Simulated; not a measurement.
# Hf6Si: from a guess to a relaxed structure, part 3 of 3

Where does this trial cell of Hf6Si go when cell and atoms are let free?

DFT PBE, scalar-relativistic, plane waves, PAW. Earlier steps stand in the parts before.

## Step 5: Changed: chi_scale 0.0, accuracy medium, ecutwfc left out

input.yaml

```yaml
crystal:
  lattice:
    - [6.9613861124, 0.0, 0.0]
    - [0.0, 6.9613861124, 0.0]
    - [0.0, 0.0, 6.9613861124]
  atoms:
    - { symbol: Hf, position: [0.0, 0.0, 0.711366631] }
    - { symbol: Hf, position: [0.0, 0.0, 0.288633369] }
    - { symbol: Hf, position: [0.0, 0.711366631, 0.0] }
    - { symbol: Hf, position: [0.0, 0.288633369, 0.0] }
    - { symbol: Hf, position: [0.288633369, 0.0, 0.0] }
    - { symbol: Hf, position: [0.711366631, 0.0, 0.0] }
    - { symbol: Si, position: [0.5, 0.5, 0.5] }
kpoints:
  mp_grid: { grid: [6, 6, 6] }
hamiltonian:
  xc: pbe
scf:
  occupations: { method: gaussian, width: 0.1 }
  initial_density: { chi_scale: 0.0 }
output:
  forces: true
  eigenvalues: true
  stress: true
accuracy: medium
```

On the command line:

```
dft run input.yaml --threads 1 --pin off --max-ram 2048MiB --backend cpu --events-out ev --progress --plain --runs-dir out
```

The program printed (excerpt; [...] marks lines left out):

```text
Warning: RAYON_NUM_THREADS=1 ignored (pool sized by the plan → 1); use --threads N
[...]
Pseudopotentials: kind: paw
Pseudopotential: Hf, paw, valence charge 26, recommended cutoff 420 eV (normal), Hf.paw
Pseudopotential: Si, paw, valence charge 4, recommended cutoff 420 eV (normal), Si.paw
Functional definition: PBE
[...]
Crystal: 7 atoms, lattice volume = 337.355 Å³
[...]
  atom   4  Hf     0.00000000    -0.00138227     0.00000000
  atom   5  Hf    -0.00138227    -0.00000000     0.00000000
  atom   6  Hf     0.00138227     0.00000000     0.00000000
  atom   7  Si     0.00000000    -0.00000000     0.00000000
[...]
--- Stress (GPa, compression-positive) ---
       -0.003096       0.000000       0.000000
        0.000000      -0.003096       0.000000
        0.000000       0.000000      -0.003096
  P = ⅓ Tr σ = -0.0031 GPa (-0.031 kbar)
--- Band table (eV; the first three rows and the last of 20) ---
[...]
```

It took 41 s on 1 thread of Arm Neoverse V1, shared host; peak memory 0.78 GiB.

| run | ending | energy change | pressure (GPa) | gap (eV) | force (eV/Å) | cycles | time |
| --- | --- | --- | --- | --- | --- | --- | --- |
| step 4 | converged | 0 | 0.0 | 0.00 | 0.00 | - | 3.3 min |
| variant | converged | 0.0 meV/atom | 0.0 | 0.00 | 0.00 | 11 | 41 s |

The changed input (start and accuracy level) leaves the energy the same to the digits printed.

## Step 6: Outcome

The summary covers parts 1 to 3. Changes of volume or cell count from the first structure of part 1.

| quantity | value |
| --- | --- |
| symmetry at the end (tolerance 0.05 Å) | space group Pm-3m (No. 221) |
| conventional cell | a = 6.961 Å, b = 6.961 Å, c = 6.961 Å, α = 90.00°, β = 90.00°, γ = 90.00° |
| volume | 48.19 Å³/atom |
| energy over the elements | +2.49 eV/atom |
| gap on the mesh | none (metal) |

In words: The space group Pm-3m (No. 221) is kept, and the volume per atom grows by 177.3 % from the first guess. The formation energy is positive, so the separate elements lie lower. No finished test with a distortion of lower symmetry is shown, so the end may be a saddle point. The runs treat Hf without spin-orbit coupling. Where forces pass 15 eV/Å atoms stand far too close, the PAW spheres overlap strongly and those numbers are rough.
